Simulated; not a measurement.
# NaI: energies, forces and stress near the listed structure

How do energy, forces, pressure and gap of NaI change under further strains and shifts, swapped elements, distortions that keep the symmetry, other functionals? Each case is one self-consistent run.

Computed with an electronic-structure code (DFT PBE, scalar-relativistic, plane waves, PAW, unless a step's input says otherwise).

## 1. Starting point

The structure is orthorhombic, space group Pmma (No. 51). Conventional cell: a = 4.622 Å, b = 4.270 Å, c = 7.798 Å, α = 90.00°, β = 90.00°, γ = 90.00°. Na (site symmetry mm2) is surrounded by 4 I at 3.15 Å. I (site symmetry mm2) has 4 Na at 3.15 Å as nearest neighbours.

Coordinates:

```
CELL_PARAMETERS angstrom
4.62221 0.00000 0.00000
0.00000 4.26970 0.00000
0.00000 0.00000 7.79838
ATOMIC_POSITIONS crystal
Na 0.25000 0.50000 0.27503
Na 0.75000 0.50000 0.72497
I 0.25000 0.00000 0.74243
I 0.75000 0.00000 0.25757
```

The structure comes from the Materials Project (structure only).

## 2. A change within the space group

The change: strain xx, yy, zz, yz, xz, xy = -1.2, +1.5, +2.1, +0.0, +0.0, +0.0 %; atoms moved by 0.03 Å root mean square, at most 0.03 Å.

Contents of input.yaml:

```yaml
crystal:
  lattice:
    - [4.5687765671, 0.0, 0.0]
    - [0.0, 4.33566849, 0.0]
    - [0.0, 0.0, 7.9655033691]
  atoms:
    - { symbol: Na, position: [0.25, 0.5, 0.2711175969] }
    - { symbol: Na, position: [0.75, 0.5, 0.7288824031] }
    - { symbol: I, position: [0.25, 0.0, 0.7386476697] }
    - { symbol: I, position: [0.75, 0.0, 0.2613523303] }
basis:
  ecutwfc: 420
kpoints:
  mp_grid: { grid: [6, 6, 4] }
hamiltonian:
  xc: pbe
scf:
  occupations: { method: gaussian, width: 0.02 }
output:
  forces: true
  stress: true
  eigenvalues: true
  populations: true
```

Output (excerpt; [...] marks lines left out):

```text
Warning: RAYON_NUM_THREADS=1 ignored (pool sized by the plan → 1); use --threads N
[...]
Pseudopotentials: kind: paw
Pseudopotential: Na, paw, valence charge 9, recommended cutoff 420 eV (normal), Na.paw
Pseudopotential: I, paw, valence charge 17, recommended cutoff 420 eV (normal), I.paw
Functional definition: PBE
[...]
Crystal: 4 atoms, lattice volume = 157.786 Å³
Basis set: ecut = 420 eV, 3079 PW (Γ), exchange–correlation on 64×60×108 points (8 copies of the dense FFT grid, shifted against one another)
Bands: 32, of which v1, the nominal top of the filled ones, is band 26 counted from 1 (25 counted from 0)
Symmetry: 8 space group operations
Space group: Pmma (ITA 51), of the structure as read, at distance tolerance 5.4e-5 Å
k-points: 48 of 144
[...]
SCF iter   1: F=—  HF=-18003.299682 eV  |F-HF|=—  |Δ(HF+E_count)|=         —  Δρ=8.15e-4  dr2=1.26e-3  ethr=1.77e-3  ⟨swp⟩=8.1  Hψ=6983  notcnv=0
[...]
SCF iter   8: F=-18003.297957 eV  HF=-18003.297957 eV  |F-HF|=1.18e-8  |Δ(HF+E_count)|=   4.20e-8  Δρ=2.65e-6  dr2=2.00e-8  ethr=1.92e-10  ⟨swp⟩=10.0  Hψ=6644  notcnv=0
[...]
SCF converged after 8 iterations
Free energy (F): -18003.297957 eV
[...]
E sigma→0 (E₀):  -18003.297957 eV
Fermi energy:    3.665892 eV
[...]
--- Forces (eV/Å), atoms counted from 1 ---
  atom   1  Na    -0.00000000    -0.00000000    -0.01570021
  atom   2  Na     0.00000000     0.00000000     0.01570021
  atom   3  I     -0.00000000     0.00000000     0.03345726
  atom   4  I      0.00000000    -0.00000000    -0.03345726
[...]
--- Stress (GPa, compression-positive) ---
        0.174502       0.000000       0.000000
        0.000000      -0.271451       0.000000
        0.000000       0.000000       0.236631
  P = ⅓ Tr σ = 0.0466 GPa (0.466 kbar)
--- Band table (eV; the first three rows and the last of 48) ---
[...]
--- Löwdin populations: 4 sites ---
  site symbol       q [e]
     0     Na      8.3364
     1     Na      8.3364
     2      I     17.6210
     3      I     17.6210
  spilling = 0.001639 (of n_electrons = 52.000000)
```

It took 9.2 s on 1 thread of an x86-64 CPU, shared host; peak memory 0.52 GiB.

By site:

```csv
atom,Löwdin electrons
Na1,8.34
Na2,8.34
I3,17.62
I4,17.62
```

## 3. One element swapped, cell strained: I → Cl, first probe

What differs from the listed cell: Cl takes all sites of I, and lengths are scaled by 0.927 as a first guess of the size; strain xx, yy, zz, yz, xz, xy = -2.8, -2.8, -2.8, +0.0, +0.0, +0.0 %.

Contents of input.yaml:

```yaml
crystal:
  lattice:
    - [4.1677000397, 0.0, 0.0]
    - [0.0, 3.8498549824, 0.0]
    - [0.0, 0.0, 7.0315563727]
  atoms:
    - { symbol: Na, position: [0.25, 0.5, 0.275031] }
    - { symbol: Na, position: [0.75, 0.5, 0.724969] }
    - { symbol: Cl, position: [0.25, 0.0, 0.742427] }
    - { symbol: Cl, position: [0.75, 0.0, 0.257573] }
basis:
  ecutwfc: 420
kpoints:
  mp_grid: { grid: [4, 6, 4] }
hamiltonian:
  xc: pbe
scf:
  occupations: { method: gaussian, width: 0.1 }
output:
  forces: true
  stress: true
  eigenvalues: true
```

Output (excerpt; [...] marks lines left out):

```text
Warning: RAYON_NUM_THREADS=1 ignored (pool sized by the plan → 1); use --threads N
[...]
Pseudopotentials: kind: paw
Pseudopotential: Na, paw, valence charge 9, recommended cutoff 420 eV (normal), Na.paw
Pseudopotential: Cl, paw, valence charge 7, recommended cutoff 420 eV (normal), Cl.paw
Functional definition: PBE
[...]
Crystal: 4 atoms, lattice volume = 112.822 Å³
Basis set: ecut = 420 eV, 2219 PW (Γ), exchange–correlation on 60×54×96 points (8 copies of the dense FFT grid, shifted against one another)
Bands: 20, of which v1, the nominal top of the filled ones, is band 16 counted from 1 (15 counted from 0)
Symmetry: 8 space group operations
Space group: Pmma (ITA 51), of the structure as read, at distance tolerance 4.8e-5 Å
k-points: 36 of 96
[...]
SCF iter   1: F=—  HF=-5138.509241 eV  |F-HF|=—  |Δ(HF+E_count)|=         —  Δρ=6.52e-4  dr2=8.65e-4  ethr=1.77e-3  ⟨swp⟩=5.5  Hψ=3073  notcnv=0
[...]
SCF iter   6: F=-5138.506902 eV  HF=-5138.506902 eV  |F-HF|=1.91e-8  |Δ(HF+E_count)|=   1.82e-7  Δρ=6.26e-6  dr2=3.94e-8  ethr=3.13e-10  ⟨swp⟩=5.6  Hψ=3237  notcnv=0
[...]
SCF converged after 6 iterations
Free energy (F): -5138.506902 eV
[...]
E sigma→0 (E₀):  -5138.506902 eV
Fermi energy:    1.982271 eV
[...]
--- Forces (eV/Å), atoms counted from 1 ---
  atom   1  Na     0.00000000     0.00000000    -0.11023435
  atom   2  Na     0.00000000     0.00000000     0.11023435
  atom   3  Cl     0.00000000     0.00000000    -0.10251826
  atom   4  Cl     0.00000000     0.00000000     0.10251826
[...]
--- Stress (GPa, compression-positive) ---
       -2.084949       0.000000       0.000000
        0.000000      -2.444428       0.000000
        0.000000       0.000000      -0.142129
  P = ⅓ Tr σ = -1.5572 GPa (-15.572 kbar)
--- Band table (eV; the first three rows and the last of 36) ---
  k-point 0: bands = ["-49.8773", "-49.8768", "-21.8419", "-21.8301", "-21.7661", "-21.7632", "-21.7621", "-21.7617", "-12.6108", "-12.4486", "-1.4336", "-0.7662", "-0.4767", "-0.3868", "-0.2130", "-0.0719", "3.8922", "6.5043", "7.8084", "8.8132"]
[...]
```

Wall time 2.1 s (1 thread of an x86-64 CPU, shared host); peak memory 0.39 GiB.

## 4. One element swapped, cell strained: I → Cl

input.yaml: that of step 3 with these lines changed.

```diff
@@ -13,3 +13,3 @@
 kpoints:
-  mp_grid: { grid: [4, 6, 4] }
+  mp_grid: { grid: [6, 6, 4] }
 hamiltonian:
@@ -17,3 +17,3 @@
 scf:
-  occupations: { method: gaussian, width: 0.1 }
+  occupations: { method: gaussian, width: 0.02 }
 output:
```

Output (excerpt; [...] marks lines left out):

```text
Warning: RAYON_NUM_THREADS=1 ignored (pool sized by the plan → 1); use --threads N
[...]
Pseudopotentials: kind: paw
Pseudopotential: Na, paw, valence charge 9, recommended cutoff 420 eV (normal), Na.paw
Pseudopotential: Cl, paw, valence charge 7, recommended cutoff 420 eV (normal), Cl.paw
Functional definition: PBE
[...]
Crystal: 4 atoms, lattice volume = 112.822 Å³
Basis set: ecut = 420 eV, 2219 PW (Γ), exchange–correlation on 60×54×96 points (8 copies of the dense FFT grid, shifted against one another)
Bands: 20, of which v1, the nominal top of the filled ones, is band 16 counted from 1 (15 counted from 0)
Symmetry: 8 space group operations
Space group: Pmma (ITA 51), of the structure as read, at distance tolerance 4.8e-5 Å
k-points: 48 of 144
[...]
SCF iter   1: F=—  HF=-5138.509653 eV  |F-HF|=—  |Δ(HF+E_count)|=         —  Δρ=6.43e-4  dr2=8.42e-4  ethr=1.77e-3  ⟨swp⟩=6.2  Hψ=4269  notcnv=0
[...]
SCF iter   6: F=-5138.507343 eV  HF=-5138.507343 eV  |F-HF|=1.19e-8  |Δ(HF+E_count)|=   1.84e-7  Δρ=5.53e-6  dr2=2.89e-8  ethr=3.13e-10  ⟨swp⟩=5.2  Hψ=4208  notcnv=0
[...]
SCF converged after 6 iterations
Free energy (F): -5138.507343 eV
[...]
E sigma→0 (E₀):  -5138.507343 eV
Fermi energy:    1.982072 eV
[...]
--- Forces (eV/Å), atoms counted from 1 ---
  atom   1  Na     0.00000000     0.00000000    -0.11024444
  atom   2  Na     0.00000000     0.00000000     0.11024444
  atom   3  Cl     0.00000000     0.00000000    -0.10245951
  atom   4  Cl     0.00000000     0.00000000     0.10245951
[...]
--- Stress (GPa, compression-positive) ---
       -2.092750       0.000000       0.000000
        0.000000      -2.443757       0.000000
        0.000000       0.000000      -0.141007
  P = ⅓ Tr σ = -1.5592 GPa (-15.592 kbar)
--- Band table (eV; the first three rows and the last of 48) ---
  k-point 0: bands = ["-49.8770", "-49.8765", "-21.8417", "-21.8299", "-21.7659", "-21.7630", "-21.7619", "-21.7614", "-12.6112", "-12.4490", "-1.4338", "-0.7666", "-0.4771", "-0.3871", "-0.2133", "-0.0722", "3.8921", "6.5041", "7.8083", "8.8130"]
[...]
```

Run time: 2.8 s. Hardware: 1 thread of an x86-64 CPU, shared host; peak memory 0.43 GiB.

## 5. Functional and cell changed: r2SCAN

Against the listed cell: strain xx, yy, zz, yz, xz, xy = -1.6, -0.2, -0.1, +0.0, +0.0, +0.0 %; atoms moved by 0.25 Å root mean square, at most 0.35 Å.

Contents of input.yaml:

```yaml
crystal:
  lattice:
    - [4.5470059613, 0.0, 0.0]
    - [0.0, 4.2622296225, 0.0]
    - [0.0, 0.0, 7.7922232766]
  atoms:
    - { symbol: Na, position: [0.25, 0.5, 0.2744900596] }
    - { symbol: Na, position: [0.75, 0.5, 0.7255099404] }
    - { symbol: I, position: [0.25, 0.0, 0.7877605234] }
    - { symbol: I, position: [0.75, 0.0, 0.2122394766] }
basis:
  ecutwfc: 500
kpoints:
  mp_grid: { grid: [6, 6, 4] }
hamiltonian:
  xc: r2scan
scf:
  occupations: { method: gaussian, width: 0.02 }
output:
  forces: true
  stress: true
  eigenvalues: true
  populations: true
```

Output (excerpt; [...] marks lines left out):

```text
Warning: RAYON_NUM_THREADS=1 ignored (pool sized by the plan → 1); use --threads N
[...]
Pseudopotentials: kind: paw
Pseudopotential: Na, paw, valence charge 9, recommended cutoff 500 eV (meta_gga), Na.paw
Pseudopotential: I, paw, valence charge 17, recommended cutoff 500 eV (meta_gga), I.paw
Functional definition: r2SCAN
[...]
Crystal: 4 atoms, lattice volume = 151.016 Å³
Basis set: ecut = 500 eV, 3855 PW (Γ), exchange–correlation on 144×128×240 points (64 copies of the dense FFT grid, shifted against one another)
Bands: 32, of which v1, the nominal top of the filled ones, is band 26 counted from 1 (25 counted from 0)
Symmetry: 8 space group operations
Space group: Pmma (ITA 51), of the structure as read, at distance tolerance 5.3e-5 Å
k-points: 48 of 144
[...]
SCF iter   7: F=-18038.473419 eV  HF=-18038.473419 eV  |F-HF|=2.19e-9  |Δ(HF+E_count)|=   9.40e-9  Δρ=3.02e-6  dr2=1.73e-8  dr2_τ=8.53e-10  ethr=1.92e-10  ⟨swp⟩=11.7  Hψ=7168  notcnv=0
[...]
SCF converged after 7 iterations
Free energy (F): -18038.473419 eV
[...]
E sigma→0 (E₀):  -18038.473419 eV
Fermi energy:    4.068725 eV
[...]
--- Forces (eV/Å), atoms counted from 1 ---
  atom   1  Na     0.00000000     0.00000000    -0.19037233
  atom   2  Na    -0.00000000    -0.00000000     0.19037233
  atom   3  I      0.00000000    -0.00000000    -0.53604728
  atom   4  I     -0.00000000     0.00000000     0.53604728
[...]
--- Stress (GPa, compression-positive) ---
        0.158677       0.000000       0.000000
        0.000000      -0.279784       0.000000
        0.000000       0.000000       0.333454
  P = ⅓ Tr σ = 0.0708 GPa (0.708 kbar)
--- Band table (eV; the first three rows and the last of 48) ---
[...]
--- Löwdin populations: 4 sites ---
  site symbol       q [e]
     0     Na      8.3265
     1     Na      8.3265
     2      I     17.6282
     3      I     17.6282
  spilling = 0.001744 (of n_electrons = 52.000000)
```

It took 17 s on 1 thread of an x86-64 CPU, shared host; peak memory 0.84 GiB.

By site:

```csv
atom,Löwdin electrons
Na1,8.33
Na2,8.33
I3,17.63
I4,17.63
```

## 6. Substitution of an element, cell strained: Na → K, first probe

What differs from the listed cell: K takes all sites of Na, and lengths are scaled by 1.073 as a first guess of the size; strain xx, yy, zz, yz, xz, xy = -1.5, -1.5, -1.5, +0.0, +0.0, +0.0 %.

Contents of input.yaml:

```yaml
crystal:
  lattice:
    - [4.8860509546, 0.0, 0.0]
    - [0.0, 4.5134216553, 0.0]
    - [0.0, 0.0, 8.2435257816]
  atoms:
    - { symbol: K, position: [0.25, 0.5, 0.275031] }
    - { symbol: K, position: [0.75, 0.5, 0.724969] }
    - { symbol: I, position: [0.25, 0.0, 0.742427] }
    - { symbol: I, position: [0.75, 0.0, 0.257573] }
basis:
  ecutwfc: 420
kpoints:
  mp_grid: { grid: [4, 4, 2] }
hamiltonian:
  xc: pbe
scf:
  occupations: { method: gaussian, width: 0.1 }
output:
  forces: true
  stress: true
  eigenvalues: true
```

Output (excerpt; [...] marks lines left out):

```text
[...]
SCF converged after 7 iterations
Free energy (F): -18106.822945 eV
[...]
E sigma→0 (E₀):  -18106.822945 eV
Fermi energy:    4.119301 eV
[...]
--- Forces (eV/Å), atoms counted from 1 ---
  atom   1  K      0.00000000     0.00000000    -0.02007449
  atom   2  K      0.00000000     0.00000000     0.02007449
  atom   3  I      0.00000000     0.00000000    -0.00475625
  atom   4  I      0.00000000     0.00000000     0.00475625
[...]
--- Stress (GPa, compression-positive) ---
        2.743767       0.000000       0.000000
        0.000000       2.040145       0.000000
        0.000000       0.000000      -0.084444
  P = ⅓ Tr σ = 1.5665 GPa (15.665 kbar)
--- Band table (eV; the first three rows and the last of 18) ---
[...]
```

Run time: 3.5 s. Hardware: 1 thread of an x86-64 CPU, shared host; peak memory 0.48 GiB.

## 7. Substitution of an element, cell strained: Na → K

input.yaml: that of step 6 with these lines changed.

```diff
@@ -13,3 +13,3 @@
 kpoints:
-  mp_grid: { grid: [4, 4, 2] }
+  mp_grid: { grid: [6, 6, 4] }
 hamiltonian:
@@ -17,3 +17,3 @@
 scf:
-  occupations: { method: gaussian, width: 0.1 }
+  occupations: { method: gaussian, width: 0.02 }
 output:
```

Output (excerpt; [...] marks lines left out):

```text
Warning: RAYON_NUM_THREADS=1 ignored (pool sized by the plan → 1); use --threads N
[...]
Pseudopotentials: kind: paw
Pseudopotential: K, paw, valence charge 9, recommended cutoff 420 eV (normal), K.paw
Pseudopotential: I, paw, valence charge 17, recommended cutoff 420 eV (normal), I.paw
Functional definition: PBE
[...]
Crystal: 4 atoms, lattice volume = 181.793 Å³
Basis set: ecut = 420 eV, 3533 PW (Γ), exchange–correlation on 72×64×120 points (8 copies of the dense FFT grid, shifted against one another)
Bands: 32, of which v1, the nominal top of the filled ones, is band 26 counted from 1 (25 counted from 0)
Symmetry: 8 space group operations
Space group: Pmma (ITA 51), of the structure as read, at distance tolerance 5.7e-5 Å
k-points: 48 of 144
[...]
SCF iter   1: F=—  HF=-18106.827200 eV  |F-HF|=—  |Δ(HF+E_count)|=         —  Δρ=5.76e-4  dr2=6.45e-4  ethr=1.77e-3  ⟨swp⟩=10.5  Hψ=8148  notcnv=0
[...]
SCF iter   7: F=-18106.826347 eV  HF=-18106.826347 eV  |F-HF|=3.20e-8  |Δ(HF+E_count)|=   2.19e-7  Δρ=3.95e-6  dr2=2.57e-8  ethr=1.92e-10  ⟨swp⟩=10.0  Hψ=6892  notcnv=0
[...]
SCF converged after 7 iterations
Free energy (F): -18106.826347 eV
[...]
E sigma→0 (E₀):  -18106.826347 eV
Fermi energy:    4.117880 eV
[...]
--- Forces (eV/Å), atoms counted from 1 ---
  atom   1  K      0.00000000     0.00000000    -0.02018496
  atom   2  K      0.00000000     0.00000000     0.02018496
  atom   3  I      0.00000000     0.00000000    -0.00458455
  atom   4  I      0.00000000     0.00000000     0.00458455
[...]
--- Stress (GPa, compression-positive) ---
        2.739687       0.000000       0.000000
        0.000000       2.017637       0.000000
        0.000000       0.000000      -0.092432
  P = ⅓ Tr σ = 1.5550 GPa (15.550 kbar)
--- Band table (eV; the first three rows and the last of 48) ---
[...]
```

It took 8.5 s on 1 thread of an x86-64 CPU, shared host; peak memory 0.57 GiB.

## 8. A distortion of lower symmetry

Against the listed cell: strain xx, yy, zz, yz, xz, xy = +3.1, +6.2, +1.1, +0.0, +6.0, +0.0 %; atoms moved by 0.03 Å root mean square, at most 0.04 Å.

Contents of input.yaml:

```yaml
crystal:
  lattice:
    - [4.7642497987, 0.0, 0.2773325584]
    - [0.0, 4.5358747981, 0.0]
    - [0.46790304, 0.0, 7.8876754968]
  atoms:
    - { symbol: Na, position: [0.2517289331, 0.5, 0.278849946] }
    - { symbol: Na, position: [0.7549075706, 0.5, 0.7225468409] }
    - { symbol: I, position: [0.2426424787, 0.0, 0.7438567666] }
    - { symbol: I, position: [0.7507210176, 0.0, 0.2547464465] }
basis:
  ecutwfc: 420
kpoints:
  mp_grid: { grid: [6, 6, 4] }
hamiltonian:
  xc: pbe
scf:
  occupations: { method: gaussian, width: 0.02 }
output:
  forces: true
  stress: true
  eigenvalues: true
```

Output (excerpt; [...] marks lines left out):

```text
Warning: RAYON_NUM_THREADS=1 ignored (pool sized by the plan → 1); use --threads N
[...]
Pseudopotentials: kind: paw
Pseudopotential: Na, paw, valence charge 9, recommended cutoff 420 eV (normal), Na.paw
Pseudopotential: I, paw, valence charge 17, recommended cutoff 420 eV (normal), I.paw
Functional definition: PBE
[...]
Crystal: 4 atoms, lattice volume = 169.864 Å³
Basis set: ecut = 420 eV, 3303 PW (Γ), exchange–correlation on 64×64×108 points (8 copies of the dense FFT grid, shifted against one another)
Bands: 32, of which v1, the nominal top of the filled ones, is band 26 counted from 1 (25 counted from 0)
Symmetry: 2 space group operations
Space group: Pm (ITA 6), of the structure as read, at distance tolerance 5.5e-5 Å
k-points: 56 of 144 (time reversal used)
[...]
SCF iter   1: F=—  HF=-18003.154326 eV  |F-HF|=—  |Δ(HF+E_count)|=         —  Δρ=7.62e-4  dr2=1.63e-3  ethr=1.77e-3  ⟨swp⟩=8.2  Hψ=8220  notcnv=0
[...]
SCF iter   7: F=-18003.151558 eV  HF=-18003.151558 eV  |F-HF|=6.25e-9  |Δ(HF+E_count)|=   2.71e-8  Δρ=2.34e-6  dr2=1.74e-8  ethr=1.92e-10  ⟨swp⟩=8.0  Hψ=7192  notcnv=0
[...]
SCF converged after 7 iterations
Free energy (F): -18003.151558 eV
[...]
E sigma→0 (E₀):  -18003.151558 eV
Fermi energy:    3.097967 eV
[...]
--- Forces (eV/Å), atoms counted from 1 ---
  atom   1  Na     0.01827874     0.00000000    -0.07003257
  atom   2  Na    -0.05527252    -0.00000000     0.07227461
  atom   3  I     -0.01121861     0.00000000    -0.06223298
  atom   4  I      0.04819520    -0.00000000     0.05999268
[...]
--- Stress (GPa, compression-positive) ---
       -1.419623       0.000000      -0.811173
        0.000000      -2.234414       0.000000
       -0.811173       0.000000       0.254331
  P = ⅓ Tr σ = -1.1332 GPa (-11.332 kbar)
--- Band table (eV; the first three rows and the last of 56) ---
[...]
```

Wall time 12 s (1 thread of an x86-64 CPU, shared host); peak memory 0.55 GiB.

Sizes of the forces (eV/Å): Na1 0.07, Na2 0.09, I3 0.06, I4 0.08.

## 9. All points side by side

| step | case | energy (meV/atom) | pressure (GPa) | largest force (eV/Å) | gap on the mesh (eV) |
| --- | --- | --- | --- | --- | --- |
| 2 | a change within the space group | +0.0 | 0.0 | 0.03 | 2.78 |
| 4 | one element swapped, cell strained: I → Cl | n/a | -1.6 | 0.11 | 3.82 |
| 5 | functional and cell changed: r2SCAN | n/a | 0.1 | 0.54 | 3.16 |
| 7 | substitution of an element, cell strained: Na → K | n/a | 1.6 | 0.02 | 3.37 |
| 8 | a distortion of lower symmetry | +36.6 | -1.1 | 0.09 | 2.30 |

Energies are counted from step 2, with the smearing taken to zero. Other atoms or functionals have another zero of energy (n/a). 

What this shows: Among the distorted cells of the listed formula and level the largest force, 0.09 eV/Å, acts on Na2 in step 8. Among the distorted cells of the listed formula and level the gap runs from 2.30 eV to 2.78 eV. These runs have no spin-orbit coupling; with I it would split and shift bands.

These are semilocal Kohn-Sham gaps, which aren't the measured quantity. Such gaps usually fall short of the measured ones; spin-orbit coupling, left out here, narrows gaps with I, so the two errors partly cancel.
